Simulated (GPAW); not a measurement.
# SrMg (Fm-3m) in GPAW: a series of runs

The runs below take SrMg through single point, relaxation of cell and atoms, with PBE, PBEsol+D3(BJ), PBE+D4.

All numbers are computed with GPAW 26.7.0; they aren't measurements. Logs are shortened: lines on timing, memory, paths and dates and some standing lists are left out, and cuts for length are marked. The log counts tension as positive stress, the text compression.

## (1) The structure

The structure is cubic, space group Fm-3m (No. 225). Conventional cell: a = 6.999 Å, b = 6.999 Å, c = 6.999 Å, α = 90.00°, β = 90.00°, γ = 90.00°. Sr (site symmetry m-3m) is surrounded by 6 Mg at 3.50 Å. Around Mg (site symmetry m-3m) lie 6 Sr at 3.50 Å.

The cell comes from a database or a generator and needn't be the stable form of this composition.

## (2) Single point, PBE

Contents of run.py:

```python
from ase.dft.bandgap import bandgap
from ase.io import read, write
from ase.units import GPa
from gpaw import GPAW, PW

atoms = read('SrMg.xyz')

calc = GPAW(mode=PW(800),
            xc='PBE',
            kpts={'size': (7, 7, 7), 'gamma': True},
            occupations={'name': 'methfessel-paxton', 'order': 0, 'width': 0.1},
            nbands=19,
            convergence={'density': 1e-05, 'energy': 1e-05},
            maxiter=150,
            txt='gpaw.txt')
atoms.calc = calc
energy = atoms.get_potential_energy()
forces = atoms.get_forces()
stress = atoms.get_stress()
calc.write('gs.gpw')
write('result.traj', atoms)
print(f'Energy: {energy:.6f} eV')
print('Forces (eV/A):')
print(forces.round(4))
print('Stress (GPa):', (stress / GPa).round(3))
print('Fermi level:', round(calc.get_fermi_level(), 4), 'eV')
print(f'Gap: {bandgap(calc)[0]:.4f} eV, direct: {bandgap(calc, direct=True)[0]:.4f} eV')
```

Contents of SrMg.xyz:

```xyz
2
Lattice="0.0000000000 3.4995140000 3.4995140000 3.4995140000 0.0000000000 3.4995140000 3.4995140000 3.4995140000 0.0000000000" Properties=species:S:1:pos:R:3 pbc="T T T"
Sr     3.4995140000      3.4995140000      3.4995140000
Mg     0.0000000000      0.0000000000      0.0000000000
```

Potentials or basis: GPAW PAW data sets (gpaw-data 1.2.1), pw.

The run is started by

```bash
> OMP_NUM_THREADS=1 python run.py
```

gpaw.txt:

```text
__  _  _
 | _ |_)|_||  |
 |__||  | ||/\| - 26.7.0

Input parameters:
  mode=PW(ecut=800.0),
  convergence={'density': 1e-05, 'energy': 1e-05},
  kpts=MonkhorstPack(size=(7, 7, 7), gamma=True),
  maxiter=150,
  nbands=19,
  occupations=Occupations(name='methfessel-paxton', order=0, width=0.1),
  xc=XC(name='PBE')

Diagonalizing LCAO Hamiltonian
Converting LCAO to pw mode

                  Sr

       Mg

Atoms  # Å, Bohr magnetons
|   | symbol |        x |        y |        z |    initial magnetic moments |
|---|--------|----------|----------|----------|-----------------------------|
| 0 |     Sr | 3.499514 | 3.499514 | 3.499514 | ( 0.0000,  0.0000,  0.0000) |
| 1 |     Mg | 0.000000 | 0.000000 | 0.000000 | ( 0.0000,  0.0000,  0.0000) |

Unit cell  # Å
| periodic |        x |        y |        z |  lengths |    angles |
|----------|----------|----------|----------|----------|-----------|
|      yes | 0.000000 | 3.499514 | 3.499514 | 4.949060 | 60.000000 |
|      yes | 3.499514 | 0.000000 | 3.499514 | 4.949060 | 60.000000 |
|      yes | 3.499514 | 3.499514 | 0.000000 | 4.949060 | 60.000000 |

Number of symmetries: 48
[... 51 lines left out ...]

BZ-sampling:
  Number of BZ points: 343
  Number of IBZ points: 20

  Monkhorst-Pack size: [7, 7, 7]
  Monkhorst-Pack shift: [0, 0, 0]

K-points  # in reciprocal-cell coordinates
|     |                                coordinates |     weight |
|-----|--------------------------------------------|------------|
|   0 | (  0.00000000,   0.00000000,   0.00000000) | 0.00291545 |
|   1 | (  0.14285714,   0.14285714,   0.00000000) | 0.01749271 |
|   2 | (  0.14285714,   0.14285714,   0.14285714) | 0.02332362 |
|   3 | (  0.28571429,   0.14285714,   0.14285714) | 0.03498542 |
|   4 | (  0.28571429,   0.28571429,   0.00000000) | 0.01749271 |
|   5 | (  0.28571429,   0.28571429,   0.14285714) | 0.06997085 |
|   6 | (  0.28571429,   0.28571429,   0.28571429) | 0.02332362 |
|   7 | (  0.42857143,  -0.28571429,  -0.28571429) | 0.03498542 |
|   8 | (  0.42857143,   0.28571429,  -0.42857143) | 0.13994169 |
|   9 | (  0.42857143,   0.28571429,  -0.28571429) | 0.06997085 |
| ... |                                            |            |
|  19 | (  0.42857143,   0.42857143,   0.42857143) | 0.02332362 |

Plane wave coefficients: 4477
Cutoff: 800.0 eV

Spin-components: 1 (collinear spins)
Bands:           19
Projectors:      10
Spin-degeneracy: 2
Datatype:        complex128

Parallelization:
  kpt:    1
  domain: 1
  band:   1

Density:
  Valence electrons: 20.0
  Components: 1
  Grid points: [35 35 35]
  Charge: 0.0  # |e|

Potential:
  Grid points: [35 35 35]

species:
  Sr:
    name:    Strontium
    Z:       38.0
    valence: 10
    core:    28
    charge:  0.0  # [|e|]
    compensation charges:
      type: gauss
      rc: 0.40  # [Å]
      lmax: 2
    cutoffs:
      filter: 2.39  # [Å]
      core: 1.85  # [Å]
    projectors
    | kind |    occ | energy [eV] | rcut [Å] |
    |------|--------|-------------|----------|
    |   4s |  2.000 |     -40.883 |    1.291 |
    |   5s |  2.000 |      -3.525 |    1.291 |
    |   4p |  6.000 |     -22.826 |    1.291 |
    |    p |        |       4.386 |    1.291 |
    |    d |        |       0.000 |    1.254 |

    Using partial waves for Sr as LCAO basis

  Mg:
    name:    Magnesium
    Z:       12.0
    valence: 10
    core:    2
    charge:  0.0  # [|e|]
    compensation charges:
      type: gauss
      rc: 0.33  # [Å]
      lmax: 2
    cutoffs:
      filter: 1.86  # [Å]
      core: 0.54  # [Å]
    projectors
    | kind |    occ | energy [eV] | rcut [Å] |
    |------|--------|-------------|----------|
    |   2s |  2.000 |     -79.840 |    1.090 |
    |   3s |  2.000 |      -4.705 |    1.090 |
    |   2p |  6.000 |     -46.613 |    1.085 |
    |   3p |  0.000 |      -1.330 |    1.085 |
    |    d |        |       0.000 |    1.037 |

    Using partial waves for Mg as LCAO basis

Reference energy: -91946.414897  # eV

eigensolver:
  PPCG
  Converge bands: occupied
  niter=2

density mixing:
  MSR1-Mixer
  Pratt-step length: 0.05
  Maximum mixing coefficient: 0.75
  Old densities: 10
  SVD Regularization: 0.005
  Good broyden scale: 1.0
  Trust region scale: 1.0
  Backstep threshold: 4.0
  History deletion threshold: 6.0
  Fourier metric: weight=20.0, sigma=0.015

occupation numbers:
  Methfessel-Paxton:
    width: 0.1000  # eV
    order: 0

poisson solver:
  ecut: 6400.0  # eV

xc functional:
  name: PBE with 2 nearest neighbor stencil

convergence criteria:
- Maximum integral of absolute [dens]ity change: 1e-05 electrons / valence electron
- Maximum [total energy] change in last 3 cyles: 1e-05 eV / valence electron
- Maximum integral of absolute [eigenst]ate change: 4e-08 eV^2 / valence electron
maximum number of iterations: 150

SCF iterations
|iter     | |      energy | eigst |  dens |
|---------|-|-------------|-------|-------|
|iter:   1| |   -2.878528 | +0.14 |       |
|iter:   2| |   -2.902424 | -1.20 | -1.57 |
|iter:   3| |   -2.870508 | -2.22 | -1.61 |
|iter:   4| |   -2.866442 | -2.65 | -1.92 |
|iter:   5| |   -2.866694 | -3.86 | -2.41 |
|iter:   6| |   -2.866710 | -5.32 | -3.26 |
|iter:   7| |   -2.866715c| -6.50 | -3.77 |
|iter:   8| |   -2.866716c| -7.79c| -4.27 |
|iter:   9| |   -2.866716c| -7.91c| -5.38c|

Converged in 9 steps
Energy contributions relative to reference atoms: (reference = -91946.414897)

Energy contributions:
  Kinetic:          -2.831083
  Coulomb:           5.198689
  Zero:             -0.156440
  External:          0.000000
  Xc:               -5.073614
  Entropy:          -0.008537
  Spinorbit:         0.000000
  ----------------------------
  Free energy:      -2.870984
  Extrapolated:     -2.866716

dipole moment: (-10.120070, -10.120070, -10.120070)  # |e|*Ang

Fermi level: 2.795
Eigenvalues  # (at kpt = [0.000, 0.000, 0.000])
| band index |      eig [eV] | occ [0-2] |
|------------|---------------|-----------|
|          0 |       -73.577 |     2.000 |
|          1 |       -40.360 |     2.000 |
|          2 |       -40.360 |     2.000 |
|          3 |       -40.360 |     2.000 |
|          4 |       -33.547 |     2.000 |
|          5 |       -15.536 |     2.000 |
[... 9 lines left out ...]
|         15 |         6.490 |     0.000 |
|         16 |         6.490 |     0.000 |
|        ... |               |           |
|         18 |         9.336 |     0.000 |

No gap
No difference between direct/indirect transitions

Forces  # eV/Ang
|        x |        y |        z |
|----------|----------|----------|
|  0.00000 |  0.00000 |  0.00000 |  # Sr   0
| -0.00000 | -0.00000 | -0.00000 |  # Mg   1

Stress tensor  # eV/Ang^3
|         x |         y |         z |
|-----------|-----------|-----------|
| -0.001182 |  0.000000 |  0.000000 |
|  0.000000 | -0.001182 |  0.000000 |
|  0.000000 |  0.000000 | -0.001182 |

# Writing to gs.gpw (mode='')
```

Wall time 37 s (1 thread of Arm Neoverse V1, shared host); peak memory 0.23 GiB.

What came out:

```
Free energy            : -2.8710 eV
Pressure               : 0.2 GPa
Band gap on the k mesh : none (metal or under the smearing width)
```

## (3) Relaxation of cell and atoms, PBEsol+D3(BJ), target pressure -2 GPa, at which the enthalpy is minimised

Contents of run.py:

```python
from ase import Atoms
from ase.calculators.mixing import SumCalculator
from ase.filters import FrechetCellFilter
from ase.io import write
from ase.optimize import FIRE
from ase.units import GPa
from dftd3.ase import DFTD3
from gpaw import GPAW, PW, setup_paths

setup_paths.insert(0, '.')

atoms = Atoms(['Sr', 'Mg'],
              cell=[[0.0, 3.499514, 3.499514],
                    [3.499514, 0.0, 3.499514],
                    [3.499514, 3.499514, 0.0]],
              scaled_positions=[[0.5, 0.5, 0.5],
                                [0.0, 0.0, 0.0]],
              pbc=True)

calc = GPAW(mode=PW(800),
            xc='PBEsol',
            kpts={'size': (7, 7, 7), 'gamma': True},
            occupations={'name': 'methfessel-paxton', 'width': 0.1, 'order': 1},
            nbands=19,
            convergence={'density': 1e-05, 'forces': 0.0001},
            maxiter=150,
            txt='gpaw.txt')
atoms.calc = SumCalculator([calc, DFTD3(method='pbesol', damping='d3bj')])
opt = FIRE(FrechetCellFilter(atoms, scalar_pressure=-2 * GPa), trajectory='relax.traj', logfile='-')
done = opt.run(fmax=0.01, steps=100)
calc.write('gs.gpw')
write('result.traj', atoms)
print('Converged:', done)
print('Cell:', atoms.cell.cellpar().round(4))
print('Volume:', round(atoms.get_volume(), 4))
print(atoms.get_scaled_positions().round(5))
```

Potentials or basis: PAW data sets generated in the run's folder for this functional, pw.

The run is started by

```bash
> gpaw-setup -f PBEsol Mg Sr
> OMP_NUM_THREADS=1 python run.py
```

Wall time 4.2 min (1 thread of Arm Neoverse V1, shared host); peak memory 0.31 GiB.

The run converged. Its results:

```
Free energy                                            : -3.5973 eV
Relaxed volume                                         : 46.07 Å³/atom
Relaxed cell                                           : a = 5.070 Å, b = 5.070 Å, c = 5.070 Å, α = 60.00°, β = 60.00°, γ = 60.00°
Space group after relaxing (to 0.05 Å)                 : Fm-3m (No. 225)
Energy change on relaxing (the enthalpy is what falls) : +32.6 meV/atom
Ionic steps                                            : 8
Pressure after relaxing                                : -2.0 GPa
Band gap on the k mesh                                 : none (metal or under the smearing width)
Dispersion energy per atom                             : -0.195 eV
```

The path:
```
step  energy change (eV)  largest force (eV/Å)  pressure (GPa)  volume (Å³)
   1              0.0000                0.0000           -1.20        85.71
   2              0.0021                0.0000           -1.24        85.99
   3              0.0064                0.0000           -1.32        86.53
   4              0.0130                0.0000           -1.43        87.31
   5              0.0223                0.0000           -1.56        88.31
   6              0.0342                0.0000           -1.71        89.48
   7              0.0487                0.0000           -1.86        90.77
   8              0.0652                0.0000           -2.01        92.14
```

Final structure:
```
Sr Mg
1.0
     0.00000    3.58482    3.58482
     3.58482    0.00000    3.58482
     3.58482    3.58482    0.00000
Sr Mg
1 1
Direct
  0.50000 0.50000 0.50000
  0.00000 0.00000 0.00000
```

Levels at points of the mesh, in eV from the Fermi level:
```tsv
k point	band 8	band 9	band 10	band 11	band 12	band 13
(0.00, 0.00, 0.00)	-18.44	-4.30	1.90	1.90	1.90	2.52
```

Caveat: the real-space grid changes only in steps as the cell moves; this smearing can pin the Fermi level at a band edge; pairwise dispersion overbinds metals, which lowers pressure and volume.

(Continued in part 2 of 2.)
